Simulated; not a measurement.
# An interface of Os on Ir, part 2 of 4

This session takes Ir and sets out to relax bulk Os, strain Os to the base's plane, then build the interface, and read its line-up and energy.

DFT r2SCAN, scalar-relativistic, plane waves, PAW. The steps go on from the part before.

## (5) Relaxing cell and atoms (Os)

Contents of input.yaml:

```yaml
crystal:
  lattice:
    - [0.0, -1.9155840796, -1.9155840796]
    - [1.9155840796, 0.0, -1.9155840796]
    - [1.9155840796, -1.9155840796, 0.0]
  atoms:
    - { symbol: Os, position: [0.0, 0.0, 0.0] }
basis:
  ecutwfc: 500
kpoints:
  mp_grid: { grid: [18, 18, 18] }
hamiltonian:
  xc: r2scan
scf:
  occupations: { method: gaussian, width: 0.1 }
output:
  forces: true
  stress: true
  eigenvalues: true
  write_density: true
  write_potential: true
  elf: true
  volumetric_format: npy
relax:
  adjacent_minimum: "off"
  f_tol: 0.005
  max_steps: 80
  cell: { stress_tol: 0.05 }
```

Command:

```sh
$ dft run input.yaml --threads 4 --pin off --max-ram 10240MiB --backend cpu --events-out ev --progress --plain --runs-dir out
```

Output:

```text
Warning: RAYON_NUM_THREADS=4 ignored (pool sized by the plan → 4); use --threads N
Engine: dft, x86_64-unknown-linux-gnu
Pseudopotentials: kind: paw
Pseudopotential: Os, paw, valence charge 16, recommended cutoff 500 eV (meta_gga), Os.paw
Functional definition: r2SCAN
  parameter k0 = 0.174
  parameter k1 = 0.065
  parameter a1 = 4.9479
  exchange = r2scan_x(k0 = k0, k1 = k1, a1 = a1)
  correlation = r2scan_c
Crystal: 1 atoms, lattice volume = 14.058 Å³
Basis set: ecut = 500 eV, 339 PW (Γ), exchange–correlation on 80×80×80 points (64 copies of the dense FFT grid, shifted against one another)
Bands: 12, of which v1, the nominal top of the filled ones, is band 8 counted from 1 (7 counted from 0)
Symmetry: 48 space group operations
Space group: Fm-3m (ITA 225), of the structure as read, at distance tolerance 2.4e-5 Å
k-points: 195 of 5832
Non-local potential: Os, projectors of the file, l = 0: 3, l = 1: 2, l = 2: 2, l = 3: 1
PAW form: soft (Blöchl's): semilocal exchange-correlation on the pseudo side does not see the compensation charge
PAW frozen core: Os, regenerated for the run's functional (the file was generated under x = pbe(κ = 0.804, μ = 0.2195149727645171), c = pbe(β = 0.06672455060314922))
PAW one-centre angular grid: Os, 590 points (default); XC on 160 Gauss nodes
Initial density: superposition of atomic densities (neutral atoms: chi_scale 0, normalization atom), corrected by the library's trained network
Initial wavefunctions: pseudopotential atomic-orbital guess
Functional: x = r2scan, c = r2scan; τ floored in thin density (d = 2e-4 eV/Å³)
SCF iter   1: F=—  HF=-11397.464375 eV  |F-HF|=—  |Δ(HF+E_count)|=         —  Δρ=1.01e-2  dr2=5.41e-3  dr2_τ=2.02e-2  ethr=1.77e-3  ⟨swp⟩=5.0  Hψ=12847  notcnv=0
preconditioner: auto → none  [metal: Δε(μ)=0.063 eV  Ē_g=12.569 eV  σ=0.100 eV  W_gap=0.34  n_scr=0 (ndim 8)  ℏωp=28.0 eV  f_vac=0.000  D(μ)=0.73/eV (n_scr^D=8)]
SCF iter   2: F=—  HF=-11397.482218 eV  |F-HF|=—  |Δ(HF+E_count)|=   1.78e-2  Δρ=4.34e-3  dr2=5.20e-4  dr2_τ=3.20e-4  ethr=3.38e-5  ⟨swp⟩=2.0  Hψ=5407  notcnv=0  defer=31
SCF iter   3: F=—  HF=-11397.482744 eV  |F-HF|=—  |Δ(HF+E_count)|=   5.26e-4  Δρ=1.36e-3  dr2=4.70e-5  dr2_τ=2.56e-5  ethr=3.25e-6  ⟨swp⟩=2.3  Hψ=2772  notcnv=0  defer=31
SCF iter   4: F=—  HF=-11397.482810 eV  |F-HF|=—  |Δ(HF+E_count)|=   6.58e-5  Δρ=1.15e-4  dr2=7.24e-7  dr2_τ=7.31e-8  ethr=2.93e-7  ⟨swp⟩=2.0  Hψ=3137  notcnv=0  defer=31
iter 5 did not close the SCF: its close was put off for the readings that it lacked (scf_convergence_deferred on its scf_iter line)
SCF iter   5: F=-11397.482812 eV  HF=-11397.482812 eV  |F-HF|=3.81e-8  |Δ(HF+E_count)|=   2.40e-6  Δρ=2.90e-5  dr2=9.81e-8  dr2_τ=1.63e-8  ethr=4.52e-9  ⟨swp⟩=2.0  Hψ=3698  notcnv=0  defer=31
SCF iter   6: F=-11397.482812 eV  HF=-11397.482812 eV  |F-HF|=1.09e-11  |Δ(HF+E_count)|=   4.41e-9  Δρ=3.15e-6  dr2=8.99e-10  dr2_τ=9.09e-11  ethr=6.13e-10  ⟨swp⟩=5.6  Hψ=12876  notcnv=0
SCF 1 converged in 6 iterations: F = -11397.482812 eV  dr2 = 8.99e-10
relax step   1: F+E_penalty+E_count = -11397.48281222 eV  Δ(F+E_penalty+E_count) = +0.000e0 eV  max|allowed force component| = 0.000e0 eV/Å  Δτ_max = 0.0000 Å  P = +0.221 GPa  Ω = 14.058 Å³  (6 SCF iters, dr2 threshold 1.00e-7 eV, accepted)
Crystal: 1 atoms, lattice volume = 14.081 Å³
Initial density: handed on by an earlier stage of this run
Initial wavefunctions: those handed on with the density
iter 1 solved again at ethr=1.50e-9 eV; its pass at ethr=3.10e-3 eV (dr2=2.40e-7 eV) is discarded
SCF iter   1: F=—  HF=-11397.482712 eV  |F-HF|=—  |Δ(HF+E_count)|=         —  Δρ=5.40e-5  dr2=2.65e-7  dr2_τ=7.72e-5  ethr=1.50e-9  ⟨swp⟩=3.6  Hψ=17018  notcnv=0
preconditioner: auto → none  [metal: Δε(μ)=0.062 eV  Ē_g=12.526 eV  σ=0.100 eV  W_gap=0.34  n_scr=0 (ndim 8)  ℏωp=28.0 eV  f_vac=0.000  D(μ)=0.71/eV (n_scr^D=8)]
SCF iter   2: F=—  HF=-11397.482781 eV  |F-HF|=—  |Δ(HF+E_count)|=   6.86e-5  Δρ=4.34e-5  dr2=1.44e-7  dr2_τ=7.14e-8  ethr=1.50e-9  ⟨swp⟩=2.1  Hψ=3939  notcnv=0
SCF iter   3: F=-11397.482781 eV  HF=-11397.482781 eV  |F-HF|=3.80e-8  |Δ(HF+E_count)|=   2.25e-8  Δρ=2.31e-5  dr2=2.80e-8  dr2_τ=6.99e-9  ethr=6.25e-10  ⟨swp⟩=8.0  Hψ=13675  notcnv=0
SCF 2 converged in 3 iterations: F = -11397.482781 eV  dr2 = 2.80e-8
relax step   2: F+E_penalty+E_count = -11397.48278094 eV  Δ(F+E_penalty+E_count) = +3.128e-5 eV  max|allowed force component| = 0.000e0 eV/Å  Δτ_max = 0.0000 Å  P = -0.451 GPa  Ω = 14.081 Å³  energy of the carried Pulay correction = -1.516e-5 eV  (3 SCF iters, dr2 threshold 1.00e-7 eV, rejected (line search))
Crystal: 1 atoms, lattice volume = 14.066 Å³
iter 1 solved again at ethr=9.07e-10 eV; its pass at ethr=3.10e-3 eV (dr2=1.45e-7 eV) is discarded
SCF iter   1: F=—  HF=-11397.482782 eV  |F-HF|=—  |Δ(HF+E_count)|=         —  Δρ=3.46e-5  dr2=1.45e-7  dr2_τ=3.42e-5  ethr=9.07e-10  ⟨swp⟩=3.0  Hψ=16862  notcnv=0
preconditioner: auto → none  [metal: Δε(μ)=0.063 eV  Ē_g=12.542 eV  σ=0.100 eV  W_gap=0.34  n_scr=0 (ndim 8)  ℏωp=28.0 eV  f_vac=0.000  D(μ)=0.71/eV (n_scr^D=8)]
SCF iter   2: F=—  HF=-11397.482812 eV  |F-HF|=—  |Δ(HF+E_count)|=   2.99e-5  Δρ=2.14e-5  dr2=4.74e-8  dr2_τ=3.03e-8  ethr=9.07e-10  ⟨swp⟩=2.0  Hψ=3923  notcnv=0
SCF iter   3: F=—  HF=-11397.482812 eV  |F-HF|=—  |Δ(HF+E_count)|=   8.47e-9  Δρ=1.03e-5  dr2=8.01e-9  dr2_τ=1.74e-9  ethr=2.96e-10  ⟨swp⟩=2.5  Hψ=3436  notcnv=0
SCF iter   4: F=—  HF=-11397.482812 eV  |F-HF|=—  |Δ(HF+E_count)|=   4.61e-9  Δρ=5.01e-6  dr2=3.34e-9  dr2_τ=6.86e-10  ethr=5.01e-11  ⟨swp⟩=2.0  Hψ=3905  notcnv=0
SCF iter   5: F=—  HF=-11397.482812 eV  |F-HF|=—  |Δ(HF+E_count)|=  6.13e-10  Δρ=2.25e-6  dr2=6.33e-10  dr2_τ=5.34e-11  ethr=2.09e-11  ⟨swp⟩=2.2  Hψ=3394  notcnv=0
SCF iter   6: F=—  HF=-11397.482812 eV  |F-HF|=—  |Δ(HF+E_count)|=  1.49e-10  Δρ=9.43e-7  dr2=1.03e-10  dr2_τ=1.39e-11  ethr=3.95e-12  ⟨swp⟩=2.6  Hψ=3445  notcnv=0
SCF iter   7: F=—  HF=-11397.482812 eV  |F-HF|=—  |Δ(HF+E_count)|=  1.82e-12  Δρ=4.62e-7  dr2=2.35e-11  dr2_τ=4.35e-12  ethr=1.00e-12  ⟨swp⟩=1.1  Hψ=2429  notcnv=0
SCF iter   8: F=-11397.482812 eV  HF=-11397.482812 eV  |F-HF|=1.82e-12  |Δ(HF+E_count)|=  7.28e-12  Δρ=1.52e-7  dr2=2.54e-12  dr2_τ=4.83e-13  ethr=1.00e-12  ⟨swp⟩=5.0  Hψ=8554  notcnv=0
SCF 3 converged in 8 iterations: F = -11397.482812 eV  dr2 = 2.54e-12
relax step   3: F+E_penalty+E_count = -11397.48281234 eV  Δ(F+E_penalty+E_count) = -1.174e-7 eV  max|allowed force component| = 0.000e0 eV/Å  Δτ_max = 0.0000 Å  P = -0.000 GPa  Ω = 14.066 Å³  energy of the carried Pulay correction = -4.985e-6 eV  (8 SCF iters, accepted)
Initial wavefunctions: pseudopotential atomic-orbital guess (no wavefunctions were taken with the density)
iter 1 solved again at ethr=2.73e-8 eV; its pass at ethr=3.10e-3 eV (dr2=4.37e-6 eV) is discarded
SCF iter   1: F=—  HF=-11397.482826 eV  |F-HF|=—  |Δ(HF+E_count)|=         —  Δρ=2.45e-6  dr2=1.07e-10  dr2_τ=1.41e-9  ethr=2.73e-8  ⟨swp⟩=2.9  Hψ=18811  notcnv=0
eigensolver tolerance schedule: the retry pair's looser diagonalisation over-reported the residual by 40775.83 of it (diagonalisation noise at 0.56 of the residual, at the tolerance the schedule requests for it); recorded, not acted on — ethr = c·dr2/N_el stays at c = 1.0e-1
preconditioner: auto → none  [metal: Δε(μ)=0.063 eV  Ē_g=12.540 eV  σ=0.100 eV  W_gap=0.34  n_scr=0 (ndim 8)  ℏωp=28.0 eV  f_vac=0.000  D(μ)=0.71/eV (n_scr^D=8)]
SCF iter   2: F=—  HF=-11397.482819 eV  |F-HF|=—  |Δ(HF+E_count)|=   6.62e-6  Δρ=1.24e-6  dr2=2.52e-11  dr2_τ=3.45e-11  ethr=1.00e-12  ⟨swp⟩=2.9  Hψ=4421  notcnv=0
SCF iter   3: F=-11397.482819 eV  HF=-11397.482819 eV  |F-HF|=5.46e-12  |Δ(HF+E_count)|=  2.36e-11  Δρ=2.37e-7  dr2=3.65e-12  dr2_τ=2.61e-12  ethr=1.00e-12  ⟨swp⟩=6.0  Hψ=10912  notcnv=0
SCF 4 converged in 3 iterations: F = -11397.482819 eV  dr2 = 3.65e-12
relax step   4: F+E_penalty+E_count = -11397.48281941 eV  Δ(F+E_penalty+E_count) = -7.074e-6 eV  max|allowed force component| = 0.000e0 eV/Å  Δτ_max = 0.0000 Å  P = +0.000 GPa  Ω = 14.066 Å³  stress off target by 2.94e-4 GPa  SCF on the basis re-selected at this cell (its energy is not comparable with the rows above)  (3 SCF iters)
basis re-selected at this cell: Δ(F+E_penalty+E_count) = -7.074e-6 eV, ΔP = +0.000 GPa vs the last step (what re-selecting the basis moved, of the pressure what is left beyond the Pulay correction that the steps carried, after the strain that the cell walked since its last selection, with what the two solves' SCF thresholds leave and, on support functions, any second-order correction that the steps lacked; it is no measure of the basis error at this ecutwfc). This SCF's stress stands 2.94e-4 GPa from its target on what of the cell is left free (relax.cell.stress_tol is 5.00e-2 GPa) and its largest allowed force component is 0.00e0 eV/Å (relax.f_tol is 5.00e-3 eV/Å): within both
SCF converged after 3 iterations
Free energy (F): -11397.482819 eV
Harris-Foulkes:  -11397.482819 eV  (|F-HF|=5.46e-12)
Internal energy: -11397.479251 eV  (E = F + TS)
E sigma→0 (E₀):  -11397.481035 eV
Entropy (-TS):   -0.003568 eV (-3.568 meV/atom)
Fermi energy:    25.474692 eV
--- Per-component energies (eV) ---
  E_band       = -84.028248
  E_kinetic    = 563.096666
  E_local      = -789.709629  (includes V_loc(G=0)·N_el)
  E_nonlocal   = -1.331757
  E_hartree    = 328.220568
  E_xc         = -252.958186
  E_vxc        = -314.210400  (∫ρ·V_xc dr)
  E_paw        = -9039.045286  (= ΣΔE_a)
  E_vpaw       = -216.687737  (= ΣTr[D̂ρ^β])
  E_aug_tail   = -0.000149  (compensation charges beyond the density's cutoff)
  E_vtau       = 18.373558  (kinetic-family band-sum trace: ∫τ·v_τ [+ j·A + Jᵃ·Aᵃ] dr)
  E_ewald      = -2205.366465
  E_core_change = -0.385013  (= ΣΔE_core)
  E_smearing   = -0.003568  (= −TS)
  E_closure    = 0.000000  (closes the sum)
  Σ components = -11397.482819   (vs F -11397.482819, Δ=0.00e0)
--- Forces (eV/Å), atoms counted from 1 ---
  atom   1  Os     0.00000000     0.00000000    -0.00000000
  max |Σ_I F_I| component: 4.72e-32 eV/Å
--- Stress (GPa, compression-positive) ---
        0.000294      -0.000000       0.000000
       -0.000000       0.000294      -0.000000
        0.000000      -0.000000       0.000294
  P = ⅓ Tr σ = 0.0003 GPa (0.003 kbar)
--- Band table (eV; the first three rows and the last of 195) ---
  k-point 0: bands = ["-62.9711", "-21.1939", "-21.1939", "-21.1939", "14.2601", "22.4394", "22.4394", "22.4394", "25.5755", "25.5755", "39.4363", "45.4692"]
  k-point 1: bands = ["-62.9678", "-21.2304", "-21.1987", "-21.1987", "14.4128", "22.3437", "22.5079", "22.5079", "25.5237", "25.5237", "39.7170", "44.8077"]
  k-point 2: bands = ["-62.9581", "-21.3347", "-21.2124", "-21.2124", "14.8536", "22.0985", "22.6869", "22.6869", "25.4093", "25.4093", "40.4842", "43.4808"]
  k-point 194: bands = ["-62.8223", "-22.0033", "-21.8891", "-21.6252", "19.4204", "20.6139", "21.8072", "24.8161", "28.8177", "35.4016", "35.5229", "36.6029"]
--- Relaxed structure (3 steps of the walk, 2 accepted, 1 SCFs on fresh bases) ---
  F+E_penalty+E_count = -11397.48281941 eV   max|allowed force component| = 0.000e0 eV/Å   (the final SCF, on the basis selected at the relaxed cell)
  cell:  # Å, volume = 14.0657 Å³
    - [-1.7793994521127572e-34, -1.9159196108803673, -1.9159196108803673]
    - [1.9159196108803673, 0.0, -1.9159196108803673]
    - [1.9159196108803673, -1.9159196108803673, 2.438215132928552e-35]
  atoms:
    - { symbol: Os, position: [-0.0, 0.0, 0.0] }
```

Run time: 4.4 s. Hardware: 4 threads of Intel Xeon Platinum 8488C (Sapphire Rapids), shared host; peak memory 0.44 GiB.

Step by step:

| step | E - E(step 1) (eV/cell) | largest force component (eV/Å) | pressure (GPa) | volume (Å³) |
| --- | --- | --- | --- | --- |
| 1 | 0.0000 | 0.0000 | 0.22 | 14.06 |
| 2 | 0.0000 | 0.0000 | -0.45 | 14.08 |
| 3 | 0.0000 | 0.0000 | 0.00 | 14.07 |
| 4 | 0.0000 | 0.0000 | 0.00 | 14.07 |

Step 1 is the start. Step 4 repeats the geometry before it on a plane-wave basis chosen anew for that cell, so its energy need not be comparable with the rows above. Step 2 was tried and not accepted.

Lengths and angles in the start's conventional setting:

|  | before | after | change |
| --- | --- | --- | --- |
| a (Å) | 3.831 | 3.832 | 0.0 % |
| b (Å) | 3.831 | 3.832 | 0.0 % |
| c (Å) | 3.831 | 3.832 | 0.0 % |
| volume (Å³/atom) | 14.06 | 14.07 | +0.1 % |
| shortest distance (Å) | 2.709 | 2.710 | 0.0 % |
| space group (0.01 Å) | Fm-3m | Fm-3m | same |

The run keeps the 48 symmetry operations of the start, so it could not have lowered the symmetry.

Axes a, b and c in the maps are those of this run's conventional cell (a, b, c = 3.832, 3.832, 3.832 Å).

Density in a lattice plane of the grid's cell (edges 3.83 and 3.83 Å, at 0.000 of the third edge), which holds Os.

Values in e/Å³, 12 rows by 12 columns:
```
7.47 6.26 2.92 0.73 0.35 0.25 0.23 0.25 0.35 0.73 2.91 6.26
4.02 2.92 1.27 0.54 0.39 0.35 0.35 0.35 0.39 0.54 1.26 2.91
0.89 0.73 0.54 0.46 0.54 0.73 0.89 0.73 0.54 0.46 0.54 0.73
0.35 0.35 0.39 0.54 1.27 2.92 4.02 2.91 1.26 0.54 0.39 0.35
0.23 0.25 0.35 0.73 2.92 6.26 7.47 6.26 2.91 0.73 0.35 0.25
0.20 0.23 0.35 0.89 4.02 7.47 7.66 7.47 4.02 0.89 0.35 0.23
0.23 0.25 0.35 0.73 2.91 6.26 7.47 6.26 2.92 0.73 0.35 0.25
0.35 0.35 0.39 0.54 1.26 2.91 4.02 2.92 1.27 0.54 0.39 0.35
0.89 0.73 0.54 0.46 0.54 0.73 0.89 0.73 0.54 0.46 0.54 0.73
4.02 2.91 1.26 0.54 0.39 0.35 0.35 0.35 0.39 0.54 1.27 2.92
7.47 6.26 2.91 0.73 0.35 0.25 0.23 0.25 0.35 0.73 2.92 6.26
7.66 7.47 4.02 0.89 0.35 0.23 0.20 0.23 0.35 0.89 4.02 7.47
```
Columns run along the first of these edges and rows up along the second, over one cell in 12 and 12 even steps from the bottom left corner. Atoms in the plane (fractional): Os at (0.00, 0.00), Os at (0.50, 0.50).

ELF in the same plane.

Ten even steps from '0' (0.18) to '9' (0.70):
```
458985211100000111258986
899974112111011121147999
998642222211111222124689
765322333211111233322356
222123332122222123332122
111233322356765322333211
111222224689998642122211
011121147999899974112111
000111258985468985211100
000011269973037996211000
000111258986458985211100
011121147999899974112111
111222124689998642222211
111233322356765322333211
222123332122222123332122
765322333211111233322356
998642122211111222224689
899974112111011121147999
468985211100000111258985
037996211000000011269973
```
Columns run along the first of these edges and rows up along the second, over one cell in 24 and 20 even steps from the bottom left corner. Atoms in the plane (fractional): Os at (0.00, 0.00), Os at (0.50, 0.50).

Both are smooth fields of the valence electrons: close to the nuclei they are not physical.

## (6) The bulk in the cell of the plane

Contents of input.yaml:

```yaml
crystal:
  lattice:
    - [2.718280711, 0.0, 0.0]
    - [-1.3591403555, 2.3541001503, 0.0]
    - [1.3591403555, 0.7847000501, 2.2194669065]
  atoms:
    - { symbol: Ir, position: [0.0, 0.0, 0.0] }
basis:
  ecutwfc: 500
kpoints:
  mp_grid: { grid: [15, 15, 15] }
hamiltonian:
  xc: r2scan
scf:
  occupations: { method: gaussian, width: 0.1 }
output:
  forces: true
  stress: true
  eigenvalues: true
```

Command:

```sh
$ dft run input.yaml --threads 4 --pin off --max-ram 10240MiB --backend cpu --events-out ev --progress --plain --runs-dir out
```

Output, cut to the lines that bear on the results:

```text
Warning: RAYON_NUM_THREADS=4 ignored (pool sized by the plan → 4); use --threads N
[...]
[... 1 set-up line as earlier in the session ...]
Pseudopotential: Ir, paw, valence charge 17, recommended cutoff 500 eV (meta_gga), Ir.paw
[... 1 set-up line as earlier in the session ...]
[...]
Crystal: 1 atoms, lattice volume = 14.203 Å³
Basis set: ecut = 500 eV, 339 PW (Γ), exchange–correlation on 80×80×80 points (64 copies of the dense FFT grid, shifted against one another)
[...]
--- Forces (eV/Å), atoms counted from 1 ---
  atom   1  Ir     0.00000000     0.00000000     0.00000000
[...]
--- Stress (GPa, compression-positive) ---
       -0.111535       0.000000       0.000000
        0.000000      -0.111535       0.000000
       -0.000000       0.000000      -0.111535
  P = ⅓ Tr σ = -0.1115 GPa (-1.115 kbar)
--- Band table (eV; the first three rows and the last of 120) ---
  k-point 0: bands = ["-69.4810", "-25.3140", "-25.3140", "-25.3140", "13.9856", "21.4715", "21.4715", "21.4715", "24.1680", "24.1680", "39.7203", "45.4933", "45.4933"]
[...]
```

It took 0.91 s on 4 threads of Intel Xeon Platinum 8488C (Sapphire Rapids), shared host; peak memory 0.39 GiB.

[end of part 2 of 4]
